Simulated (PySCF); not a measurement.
**C4H12OSi: NMR shifts at several levels of theory**

Aim: compute the NMR shifts of C4H12OSi (`CO[Si](C)(C)C`) at several levels, and see how far they spread and what each costs.

Programs: PySCF 2.14.0, with density-fitted response routines of our own. Each step states its level of theory. These are calculated values for one molecule in the gas phase, unless marked as measured. Atoms count from 0, in the outputs and in this text.

**The experiment to reproduce.**

T. M. Alam, M. Henry, Phys. Chem. Chem. Phys. (a906445a), supplement reports: 29Si shift of Si2 in neat against TMS (internal) (neat liquid) 17.32 ppm.

How close the calculation comes is told below.

### 1 The starting structure

18 atoms, charge 0, multiplicity 1; geometry from: GFN2-xTB.

Bonds of the start (Å): C0–O1 1.40, O1–Si2 1.64, Si2–C3 1.91, Si2–C4 1.90, Si2–C5 1.91, C0–H6 1.09, C0–H7 1.09, C0–H8 1.09, C3–H9 1.09, C3–H10 1.09, C3–H11 1.09, C4–H12 1.08, C4–H13 1.08, C4–H14 1.08, C5–H15 1.09, C5–H16 1.09, C5–H17 1.08.

### 2 Relaxing the molecule at PBE0-D3(BJ)/def2-SVP

What the job is given:

```
{"job": {"xc": "PBE0", "basis": "def2-SVP", "d3": "d3bj", "grid": 1, "kind": "geom"}, "charge": 0, "multiplicity": 1}
C      2.359100    -0.263420     0.489660
O      1.036760    -0.292690     0.936410
Si    -0.340630     0.007800     0.102620
C     -0.457910     1.831210    -0.460110
C     -1.654780    -0.458600     1.386540
C     -0.457090    -1.079680    -1.463730
H      2.660900     0.753910     0.228730
H      2.490450    -0.902710    -0.386480
H      2.993820    -0.629800     1.297480
H     -1.443790     2.070230    -0.846500
H      0.257710     2.047320    -1.249900
H     -0.255290     2.515210     0.359420
H     -1.603160     0.185750     2.257000
H     -2.651090    -0.373840     0.967850
H     -1.523120    -1.479970     1.727950
H      0.444070    -0.994190    -2.065370
H     -0.580620    -2.128380    -1.210600
H     -1.292860    -0.795530    -2.094260
```

Log:

```text
step   0  E = -523.77317841  max force = 0.026343
step   1  E = -523.77754837  max force = 0.010391
step   2  E = -523.77785632  max force = 0.002283
step   3  E = -523.77801518  max force = 0.002337
step   4  E = -523.77807493  max force = 0.002758
step   5  E = -523.77813968  max force = 0.001399
step   6  E = -523.77817547  max force = 0.001176
step   7  E = -523.77821349  max force = 0.001502
step   8  E = -523.77823563  max force = 0.001534
step   9  E = -523.77824758  max force = 0.000620
step  10  E = -523.77825438  max force = 0.000420
optimisation converged
```

Run time: 1.7 min. Hardware: 1 thread, shared host.

Along the way:

```
step  energy from step 0 (eV)  largest force component (eV/Å)
   0                   0.0000                          1.3546
   1                  -0.1189                          0.5343
   2                  -0.1273                          0.1174
   3                  -0.1316                          0.1202
   4                  -0.1332                          0.1418
   5                  -0.1350                          0.0719
   6                  -0.1360                          0.0605
   7                  -0.1370                          0.0772
   8                  -0.1376                          0.0789
   9                  -0.1379                          0.0319
  10                  -0.1381                          0.0216
```

Distances of close pairs at the start and the end, largest changes first:

```
  bond  before (Å)  after (Å)  change (Å)
O1–Si2       1.638      1.678      +0.040
Si2–C3       1.912      1.878      -0.034
Si2–C5       1.910      1.878      -0.033
Si2–C4       1.896      1.867      -0.029
C4–H13       1.084      1.101      +0.017
C5–H17       1.085      1.102      +0.017
C4–H12       1.084      1.101      +0.017
 C3–H9       1.086      1.102      +0.016
```

The next job starts from the end point, and lists it.

```
                         at the end point                value
  point group (found at 0.08 Å tolerance)                   C1
rotational constants (GHz, main isotopes)  3.072, 2.020, 2.013
                        dipole moment (D)                 1.09
```

### 3 Nuclear shieldings: HF/pcSseg-1

What the job is given:

```
{"job": {"kind": "nmr", "xc": "HF", "basis": "pcSseg-1", "pop": false}, "charge": 0, "multiplicity": 1}
C      2.342803    -0.211837     0.469991
O      1.048871    -0.407344     0.948693
Si    -0.356222    -0.042912     0.107201
C     -0.342014     1.763788    -0.404885
C     -1.741184    -0.396934     1.307738
C     -0.482227    -1.134225    -1.415515
H      2.559300     0.853242     0.259914
H      2.543106    -0.782247    -0.457624
H      3.064185    -0.552810     1.229795
H     -1.291056     2.035659    -0.894559
H      0.469903     1.980026    -1.117427
H     -0.211798     2.422114     0.468481
H     -1.657158     0.243945     2.198970
H     -2.725461    -0.218208     0.847282
H     -1.704043    -1.445450     1.641604
H      0.353637    -0.958176    -2.111331
H     -0.471557    -2.199597    -1.136553
H     -1.416614    -0.936415    -1.965065
```

Level: GIAO HF/pcSseg-1 NMR shielding, non-relativistic, gas phase.

Log:

```text
final grid: 132432 points
cycle   1  E = -522.1749282102  dE =  6.120e-01  |g| = 5.908e-01  |ddm| = 3.390e+00
cycle   2  E = -522.2466285852  dE = -7.170e-02  |g| = 3.292e-01  |ddm| = 6.310e-01
cycle   3  E = -522.2658179376  dE = -1.919e-02  |g| = 7.238e-02  |ddm| = 2.443e-01
cycle   4  E = -522.2672922918  dE = -1.474e-03  |g| = 1.133e-02  |ddm| = 8.609e-02
cycle   5  E = -522.2673334183  dE = -4.113e-05  |g| = 2.840e-03  |ddm| = 1.433e-02
cycle   6  E = -522.2673365998  dE = -3.182e-06  |g| = 5.965e-04  |ddm| = 4.538e-03
cycle   7  E = -522.2673367834  dE = -1.836e-07  |g| = 1.399e-04  |ddm| = 1.235e-03
cycle   8  E = -522.2673367939  dE = -1.051e-08  |g| = 3.073e-05  |ddm| = 3.323e-04
cycle   9  E = -522.2673367943  dE = -4.574e-10  |g| = 7.710e-06  |ddm| = 5.438e-05
converged SCF energy = -522.2673367943

GIAO shielding tensors (ppm)
atom      isotropic    diamagn.    paramagn.     s11        s22        s33       span
  0 C      144.674     239.153     -94.478    122.773    123.801    187.449     64.675
  1 O      341.519     401.567     -60.048    292.289    364.440    367.829     75.540
  2 Si     377.800     877.823    -500.023    363.233    372.822    397.343     34.110
  3 C      192.589     257.038     -64.448    187.056    191.504    199.209     12.153
  4 C      190.838     255.901     -65.063    184.774    191.895    195.846     11.072
  5 C      192.636     256.917     -64.281    186.297    191.850    199.760     13.463
  6 H       28.571      29.752      -1.181     23.729     27.166     34.820     11.091
  7 H       28.573      29.773      -1.200     23.756     27.094     34.868     11.112
  8 H       28.134      27.938       0.196     23.411     25.503     35.488     12.077
  9 H       31.882      31.821       0.061     27.745     29.062     38.840     11.095
 10 H       31.440      32.885      -1.446     27.106     29.310     37.902     10.796
 11 H       31.590      32.055      -0.465     27.343     28.500     38.927     11.584
 12 H       31.447      31.515      -0.068     26.949     28.881     38.511     11.562
 13 H       31.990      31.243       0.748     27.721     29.198     39.052     11.330
 14 H       31.417      31.459      -0.042     26.931     28.832     38.488     11.556
 15 H       31.429      32.810      -1.382     26.969     29.379     37.938     10.968
 16 H       31.610      31.926      -0.315     27.275     28.572     38.984     11.709
 17 H       31.926      31.782       0.144     27.772     29.106     38.901     11.129
```

It took 9.8 s on 1 thread, shared host.

Shifts follow as δ = σ(reference) − σ, with reference shieldings (ppm) from runs at the same level and on the same kind of geometry: 1H TMS 31.69, 13C TMS 190.8, 29Si TMS 393.4, 17O H2O 333.3. The references are single molecules in the gas phase, so shifts against H2O, NH3, PH3, H3PO4 or CFCl3 are not on the usual liquid scales and can be off by tens of ppm. Atoms listed in one row are averaged.

```
                            atoms                               environment  σ (ppm)  δ (ppm)  measured
                               C0                 methyl carbon bonded to O    144.7     46.2         –
                       C3, C4, C5                methyl carbon bonded to Si    192.0     -1.2         –
                       H6, H7, H8   hydrogen on a methyl carbon bonded to O    28.43     3.26         –
H9, H10, H11, H12, H13 and 4 more  hydrogen on a methyl carbon bonded to Si    31.64     0.05         –
                               O1                    oxygen bonded to C, Si    341.5     -8.2         –
                              Si2                  silicon bonded to 3 C, O    377.8     15.6      17.3
```

Measured values: liquid, neat; T. M. Alam, M. Henry, Phys. Chem. Chem. Phys. (a906445a), supplement, against TMS (internal).

### 4 NMR shieldings: LDA/pcSseg-1

The job, as its differences from that of step 3:

```diff
@@ -1,2 +1,2 @@
-{"job": {"kind": "nmr", "xc": "HF", "basis": "pcSseg-1", "pop": false}, "charge": 0, "multiplicity": 1}
+{"job": {"kind": "nmr", "xc": "LDA", "basis": "pcSseg-1", "pop": false}, "charge": 0, "multiplicity": 1}
 C      2.342803    -0.211837     0.469991
```

Level: GIAO LDA/pcSseg-1 NMR shielding, non-relativistic, gas phase.

Log:

```text
coarse grid: 14496 points
cycle   1  E = -520.8811128426  dE =  2.534e-01  |g| = 1.033e+00  |ddm| = 3.641e+00
cycle   2  E = -520.2942469008  dE =  5.869e-01  |g| = 1.933e+00  |ddm| = 3.370e+00
cycle   3  E = -521.0936151556  dE = -7.994e-01  |g| = 3.519e-01  |ddm| = 2.811e+00
cycle   4  E = -521.1179057281  dE = -2.429e-02  |g| = 6.244e-02  |ddm| = 3.348e-01
cycle   5  E = -521.1187792816  dE = -8.736e-04  |g| = 1.283e-02  |ddm| = 5.858e-02
cycle   6  E = -521.1188148815  dE = -3.560e-05  |g| = 4.464e-03  |ddm| = 1.743e-02
cycle   7  E = -521.1188195990  dE = -4.718e-06  |g| = 9.663e-04  |ddm| = 5.421e-03
final grid: 132432 points
cycle   8  E = -521.1775738464  dE = -3.585e-05  |g| = 5.235e-03  |ddm| = 2.350e-02
cycle   9  E = -521.1775632207  dE =  1.063e-05  |g| = 8.664e-03  |ddm| = 9.747e-03
cycle  10  E = -521.1775801698  dE = -1.695e-05  |g| = 1.067e-03  |ddm| = 6.265e-03
cycle  11  E = -521.1775803919  dE = -2.220e-07  |g| = 1.590e-04  |ddm| = 1.183e-03
cycle  12  E = -521.1775803964  dE = -4.513e-09  |g| = 3.905e-05  |ddm| = 1.710e-04
cycle  13  E = -521.1775803967  dE = -3.359e-10  |g| = 1.336e-05  |ddm| = 5.079e-05
converged SCF energy = -521.1775803967

GIAO shielding tensors (ppm)
atom      isotropic    diamagn.    paramagn.     s11        s22        s33       span
  0 C      127.828     243.855    -116.028     98.421    102.083    182.979     84.559
  1 O      305.708     398.813     -93.105    234.121    338.785    344.217    110.096
  2 Si     290.731     883.327    -592.596    262.267    277.827    332.101     69.834
  3 C      183.889     257.123     -73.234    174.058    182.618    194.990     20.932
  4 C      180.945     255.890     -74.946    171.421    180.301    191.113     19.693
  5 C      183.999     257.019     -73.020    173.258    182.846    195.893     22.635
  6 H       27.193      29.394      -2.201     22.627     25.351     33.602     10.975
  7 H       27.189      29.403      -2.214     22.651     25.252     33.664     11.013
  8 H       26.953      27.414      -0.462     22.557     24.431     33.870     11.313
  9 H       31.049      31.032       0.017     27.301     28.534     37.313     10.012
 10 H       30.442      31.949      -1.507     26.325     28.607     36.394     10.069
 11 H       30.847      31.196      -0.350     26.927     27.826     37.787     10.860
 12 H       30.626      30.653      -0.026     26.498     28.205     37.176     10.677
 13 H       31.098      30.406       0.692     27.166     28.538     37.590     10.424
 14 H       30.598      30.596       0.002     26.504     28.160     37.132     10.628
 15 H       30.419      31.860      -1.442     26.165     28.673     36.417     10.252
 16 H       30.890      31.082      -0.192     26.883     27.930     37.858     10.975
 17 H       31.094      30.994       0.100     27.274     28.602     37.406     10.132
```

Run time: 25 s. Hardware: 1 thread, shared host.

In short: δ C0 52.9, C3 -2.2, O1 37.0, Si2 27.6, H6 3.72, H9 0.04 ppm (means over like atoms).

### 5 Nuclear shieldings: PBE/pcSseg-1

The job, as its differences from that of step 4:

```diff
@@ -1,2 +1,2 @@
-{"job": {"kind": "nmr", "xc": "LDA", "basis": "pcSseg-1", "pop": false}, "charge": 0, "multiplicity": 1}
+{"job": {"kind": "nmr", "xc": "PBE", "basis": "pcSseg-1", "pop": false}, "charge": 0, "multiplicity": 1}
 C      2.342803    -0.211837     0.469991
```

Method: GIAO PBE/pcSseg-1 NMR shielding, non-relativistic, gas phase.

Log:

```text
coarse grid: 14496 points
cycle   1  E = -523.6452491317  dE =  2.479e-01  |g| = 1.006e+00  |ddm| = 3.636e+00
cycle   2  E = -523.1140822893  dE =  5.312e-01  |g| = 1.853e+00  |ddm| = 3.247e+00
cycle   3  E = -523.8468964099  dE = -7.328e-01  |g| = 3.342e-01  |ddm| = 2.687e+00
cycle   4  E = -523.8693706649  dE = -2.247e-02  |g| = 5.913e-02  |ddm| = 3.205e-01
cycle   5  E = -523.8701545603  dE = -7.839e-04  |g| = 1.286e-02  |ddm| = 5.703e-02
cycle   6  E = -523.8701938601  dE = -3.930e-05  |g| = 4.455e-03  |ddm| = 1.904e-02
cycle   7  E = -523.8701986207  dE = -4.761e-06  |g| = 8.351e-04  |ddm| = 5.484e-03
final grid: 132432 points
cycle   8  E = -523.9310045154  dE = -1.904e-08  |g| = 1.973e-02  |ddm| = 3.260e-02
cycle   9  E = -523.9308151751  dE =  1.893e-04  |g| = 3.671e-02  |ddm| = 4.019e-02
cycle  10  E = -523.9310821114  dE = -2.669e-04  |g| = 4.609e-03  |ddm| = 2.925e-02
cycle  11  E = -523.9310865829  dE = -4.472e-06  |g| = 3.109e-04  |ddm| = 4.559e-03
cycle  12  E = -523.9310866027  dE = -1.979e-08  |g| = 5.883e-05  |ddm| = 3.706e-04
cycle  13  E = -523.9310866035  dE = -7.577e-10  |g| = 1.980e-05  |ddm| = 7.633e-05
converged SCF energy = -523.9310866035

GIAO shielding tensors (ppm)
atom      isotropic    diamagn.    paramagn.     s11        s22        s33       span
  0 C      127.350     242.693    -115.343     99.706    102.466    179.877     80.171
  1 O      302.469     399.018     -96.549    240.511    330.978    335.917     95.406
  2 Si     311.977     883.036    -571.059    286.334    301.508    348.089     61.756
  3 C      182.847     256.365     -73.518    174.391    181.798    192.351     17.960
  4 C      180.346     255.156     -74.810    172.251    180.107    188.682     16.431
  5 C      182.992     256.272     -73.280    173.743    182.030    193.201     19.458
  6 H       27.613      29.779      -2.167     23.132     25.794     33.912     10.780
  7 H       27.608      29.796      -2.188     23.157     25.694     33.972     10.815
  8 H       27.430      27.730      -0.300     23.137     24.938     34.215     11.078
  9 H       31.423      31.456      -0.033     27.812     28.980     37.477      9.666
 10 H       30.824      32.434      -1.610     26.879     29.043     36.551      9.672
 11 H       31.198      31.653      -0.455     27.465     28.297     37.831     10.366
 12 H       31.005      31.071      -0.066     27.033     28.666     37.315     10.282
 13 H       31.457      30.803       0.654     27.665     28.974     37.733     10.068
 14 H       30.979      31.015      -0.036     27.039     28.624     37.274     10.234
 15 H       30.802      32.343      -1.541     26.721     29.106     36.579      9.858
 16 H       31.242      31.530      -0.287     27.422     28.400     37.906     10.484
 17 H       31.463      31.417       0.046     27.781     29.043     37.565      9.784
```

It took 30 s on 1 thread, shared host.

In short: δ C0 52.7, C3 -2.0, O1 32.2, Si2 22.6, H6 3.65, H9 0.04 ppm (means over like atoms).

[end of part 1 of 2]
